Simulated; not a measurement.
# GeSb4Te4: Ga on a Sb site

What does Ga on a Sb site do to the electrons of GeSb4Te4 (P-3m1 host)? The defect is relaxed in a supercell and its densities are compared with the perfect crystal's.

Computed with an electronic-structure code (DFT PBE, scalar-relativistic, plane waves, PAW, unless a step's input says otherwise).

**1. Starting point**

The structure is trigonal, space group P-3m1 (No. 164). Conventional cell: a = 4.334 Å, b = 4.334 Å, c = 17.367 Å, α = 90.00°, β = 90.00°, γ = 120.00°. Ge (site symmetry -3m) is surrounded by 6 Te at 3.03 Å. Sb (site symmetry 3m) has 3 Sb at 2.94 Å in its first shell of neighbours. Sb (site symmetry 3m) has 6 Te at 3.03 to 3.21 Å in its first shell of neighbours. Te (site symmetry 3m) has 3 Ge at 3.03 Å and 3 Sb at 3.21 Å in its first shell of neighbours. Around Te (site symmetry 3m) lie 3 Sb at 3.03 Å.

Coordinates:

```
Ge Sb Te
1.0
     8.66850    0.00000    0.00000
    -4.33425    7.50714    0.00000
     0.00000    0.00000   17.36732
Ge Sb Te
4 16 16
Direct
  0.00000 0.00000 0.00000
  0.00000 0.50000 0.00000
  0.50000 0.00000 0.00000
  0.50000 0.50000 0.00000
  0.16667 0.33333 0.54452
  0.16667 0.83333 0.54452
  0.66667 0.33333 0.54452
  0.66667 0.83333 0.54452
  0.33333 0.16667 0.45548
  0.33333 0.66667 0.45548
  0.83333 0.16667 0.45548
  0.83333 0.66667 0.45548
  0.33333 0.16667 0.78579
  0.33333 0.66667 0.78579
  0.83333 0.16667 0.78579
  0.83333 0.66667 0.78579
  0.16667 0.33333 0.21421
  0.16667 0.83333 0.21421
  0.66667 0.33333 0.21421
  0.66667 0.83333 0.21421
  0.16667 0.33333 0.90180
  0.16667 0.83333 0.90180
  0.66667 0.33333 0.90180
  0.66667 0.83333 0.90180
  0.33333 0.16667 0.09820
  0.33333 0.66667 0.09820
  0.83333 0.16667 0.09820
  0.83333 0.66667 0.09820
  0.00000 0.00000 0.68722
  0.00000 0.50000 0.68722
  0.50000 0.00000 0.68722
  0.50000 0.50000 0.68722
  0.00000 0.00000 0.31278
  0.00000 0.50000 0.31278
  0.50000 0.00000 0.31278
  0.50000 0.50000 0.31278
```

The runs take a perfect supercell of 36 atoms; the defect goes to fractional position (0.167, 0.333, 0.544).

**2. The perfect supercell**

Input file input.yaml:

```yaml
crystal:
  lattice:
    - [8.668499, 0.0, 0.0]
    - [-4.334249, 7.50714, 0.0]
    - [0.0, 0.0, 17.367316]
  atoms:
    - { symbol: Ge, position: [0.0, 0.0, 0.0] }
    - { symbol: Ge, position: [0.0, 0.5, 0.0] }
    - { symbol: Ge, position: [0.5, 0.0, 0.0] }
    - { symbol: Ge, position: [0.5, 0.5, 0.0] }
    - { symbol: Sb, position: [0.166667, 0.333333, 0.54452] }
    - { symbol: Sb, position: [0.166667, 0.833333, 0.54452] }
    - { symbol: Sb, position: [0.666667, 0.333333, 0.54452] }
    - { symbol: Sb, position: [0.666667, 0.833333, 0.54452] }
    - { symbol: Sb, position: [0.333333, 0.166667, 0.45548] }
    - { symbol: Sb, position: [0.333333, 0.666667, 0.45548] }
    - { symbol: Sb, position: [0.833333, 0.166667, 0.45548] }
    - { symbol: Sb, position: [0.833333, 0.666667, 0.45548] }
    - { symbol: Sb, position: [0.333333, 0.166667, 0.78579] }
    - { symbol: Sb, position: [0.333333, 0.666667, 0.78579] }
    - { symbol: Sb, position: [0.833333, 0.166667, 0.78579] }
    - { symbol: Sb, position: [0.833333, 0.666667, 0.78579] }
    - { symbol: Sb, position: [0.166667, 0.333333, 0.21421] }
    - { symbol: Sb, position: [0.166667, 0.833333, 0.21421] }
    - { symbol: Sb, position: [0.666667, 0.333333, 0.21421] }
    - { symbol: Sb, position: [0.666667, 0.833333, 0.21421] }
    - { symbol: Te, position: [0.166667, 0.333333, 0.9018] }
    - { symbol: Te, position: [0.166667, 0.833333, 0.9018] }
    - { symbol: Te, position: [0.666667, 0.333333, 0.9018] }
    - { symbol: Te, position: [0.666667, 0.833333, 0.9018] }
    - { symbol: Te, position: [0.333333, 0.166667, 0.0982] }
    - { symbol: Te, position: [0.333333, 0.666667, 0.0982] }
    - { symbol: Te, position: [0.833333, 0.166667, 0.0982] }
    - { symbol: Te, position: [0.833333, 0.666667, 0.0982] }
    - { symbol: Te, position: [0.0, 0.0, 0.687221] }
    - { symbol: Te, position: [0.0, 0.5, 0.687221] }
    - { symbol: Te, position: [0.5, 0.0, 0.687221] }
    - { symbol: Te, position: [0.5, 0.5, 0.687221] }
    - { symbol: Te, position: [0.0, 0.0, 0.312779] }
    - { symbol: Te, position: [0.0, 0.5, 0.312779] }
    - { symbol: Te, position: [0.5, 0.0, 0.312779] }
    - { symbol: Te, position: [0.5, 0.5, 0.312779] }
basis:
  ecutwfc: 420
  fft_grid_basis: typed
kpoints:
  mp_grid: { grid: [3, 3, 1] }
hamiltonian:
  xc: pbe
  pseudopotentials: { kind: paw }
scf:
  occupations: { method: gaussian, width: 0.05 }
output:
  forces: true
  stress: false
  eigenvalues: true
  bader: false
  write_density: true
  volumetric_format: npy
```

Run with:

```bash
dft run input.yaml --threads 8 --pin off --max-ram 16384MiB --backend cpu --events-out ev --progress --plain --runs-dir out
```

What it wrote (excerpt; [...] marks lines left out):

```text
Warning: the atoms were moved onto the symmetric positions of the space group found under crystal.symmetry.tolerance 1.0e-5 (fractional; no operation is sought that the atoms, as they stand in a round, miss by more than twice it, and no atom is moved by as much as it), and the run uses [...]
Warning: RAYON_NUM_THREADS=8 ignored (pool sized by the plan → 8); use --threads N
[...]
Pseudopotentials: kind: paw
Pseudopotential: Ge, paw, valence charge 14, recommended cutoff 420 eV (normal), Ge.paw
Pseudopotential: Sb, paw, valence charge 15, recommended cutoff 420 eV (normal), Sb.paw
Pseudopotential: Te, paw, valence charge 16, recommended cutoff 420 eV (normal), Te.paw
Functional definition: PBE
[...]
Crystal: 36 atoms, lattice volume = 1130.189 Å³
[...]
SCF iter   9: F=-232614.122148 eV  HF=-232614.122148 eV  |F-HF|=1.00e-8  |Δ(HF+E_count)|=   5.29e-8  Δρ=9.49e-7  dr2=1.54e-8  ethr=1.81e-11  ⟨swp⟩=11.3  Hψ=4524  notcnv=0
[...]
SCF converged after 9 iterations
Free energy (F): -232614.122148 eV
[...]
E sigma→0 (E₀):  -232614.119752 eV
Entropy (-TS):   -0.004792 eV (-0.133 meV/atom)
Fermi energy:    9.324766 eV
[...]
--- Forces (eV/Å), atoms counted from 1 ---
  atom   1  Ge     0.00000000    -0.00000000     0.00000000
  atom   2  Ge     0.00000000     0.00000000     0.00000000
  atom   3  Ge    -0.00000000     0.00000000    -0.00000000
  atom   4  Ge     0.00000000     0.00000000    -0.00000000
  atom   5  Sb    -0.00000000     0.00000000    -0.00869040
  atom   6  Sb    -0.00000000     0.00000000    -0.00869040
  atom   7  Sb    -0.00000000     0.00000000    -0.00869040
  atom   8  Sb    -0.00000000     0.00000000    -0.00869040
[...]
--- Band table (eV) ---
[...]
```

Run time: 13 s. Hardware: 8 threads of Arm Neoverse V2, shared host; peak memory 4.9 GiB.

**3. Relaxing the defect cell**


Changes to input.yaml since step 2:

```diff
@@ -10,3 +10,3 @@
     - { symbol: Ge, position: [0.5, 0.5, 0.0] }
-    - { symbol: Sb, position: [0.166667, 0.333333, 0.54452] }
+    - { symbol: Ga, position: [0.1606156615, 0.3320345206, 0.5440418112], spin: 0.5 }
     - { symbol: Sb, position: [0.166667, 0.833333, 0.54452] }
@@ -14,5 +14,5 @@
     - { symbol: Sb, position: [0.666667, 0.833333, 0.54452] }
-    - { symbol: Sb, position: [0.333333, 0.166667, 0.45548] }
-    - { symbol: Sb, position: [0.333333, 0.666667, 0.45548] }
-    - { symbol: Sb, position: [0.833333, 0.166667, 0.45548] }
+    - { symbol: Sb, position: [0.3419816547, 0.1718339905, 0.4578951038], spin: 0.5 }
+    - { symbol: Sb, position: [0.3399169959, 0.6666240979, 0.4522998466], spin: 0.5 }
+    - { symbol: Sb, position: [0.8398172619, 0.1694316688, 0.4575848254], spin: 0.5 }
     - { symbol: Sb, position: [0.833333, 0.666667, 0.45548] }
@@ -42,2 +42,4 @@
     - { symbol: Te, position: [0.5, 0.5, 0.312779] }
+magnetization:
+  spin_polarized: true
 basis:
@@ -55,5 +57,10 @@
   stress: false
-  eigenvalues: true
+  eigenvalues: false
   bader: false
-  write_density: true
+  write_density: false
   volumetric_format: npy
+  populations: true
+relax:
+  adjacent_minimum: "off"
+  max_steps: 30
+  f_tol: 0.05
```

Run with:

```bash
dft run input.yaml --threads 8 --pin off --max-ram 16384MiB --backend cpu --events-out ev --progress --plain --runs-dir out
```

What it wrote (excerpt; [...] marks lines left out):

```text
settings of this run that can trade accuracy for cost: output.eigenvalues: false. Do not mix this run's numbers with those of runs without the same settings; the input reference describes each key
Warning: RAYON_NUM_THREADS=8 ignored (pool sized by the plan → 8); use --threads N
[...]
[... 2 set-up lines as earlier in the session ...]
Pseudopotential: Ga, paw, valence charge 13, recommended cutoff 420 eV (normal), Ga.paw
[... 1 set-up line as earlier in the session ...]
[...]
WARN: the starting moments were not kept: the SCF closed with an absolute magnetisation of 1.1e-3 μB, where they sum to 2 μB in size (4 sites). That is at most 0.1 of that sum. Measured as dr2_m measures the in/out step, that magnetisation stands 1.1e-8 eV from none, at or under the [...]
    23     Te     16.0340     0.0000
    24     Te     16.0348     0.0000
    25     Te     16.0348     0.0000
    26     Te     16.0348     0.0000
    27     Te     16.0302     0.0000
    28     Te     16.0168     0.0000
    29     Te     16.0168     0.0000
    30     Te     16.0508     0.0000
    31     Te     16.0170     0.0000
    32     Te     16.0330    -0.0000
    33     Te     16.0331    -0.0000
    34     Te     16.0202     0.0000
    35     Te     16.0330    -0.0000
  spilling = 0.002281 (of n_electrons = 550.000000)
settings of this run that can trade accuracy for cost: output.eigenvalues: false. Do not mix this run's numbers with those of runs without the same settings; the input reference describes each key
```

Wall time 6.8 min (8 threads of Arm Neoverse V2, shared host); peak memory 12 GiB.

```csv
step,energy from step 1 (eV),largest force component (eV/Å)
1,0.000,0.797
2,-0.169,0.528
3,-0.258,0.101
4,-0.264,0.074
5,-0.268,0.023
```

(Part 1 of 3 ends here.)
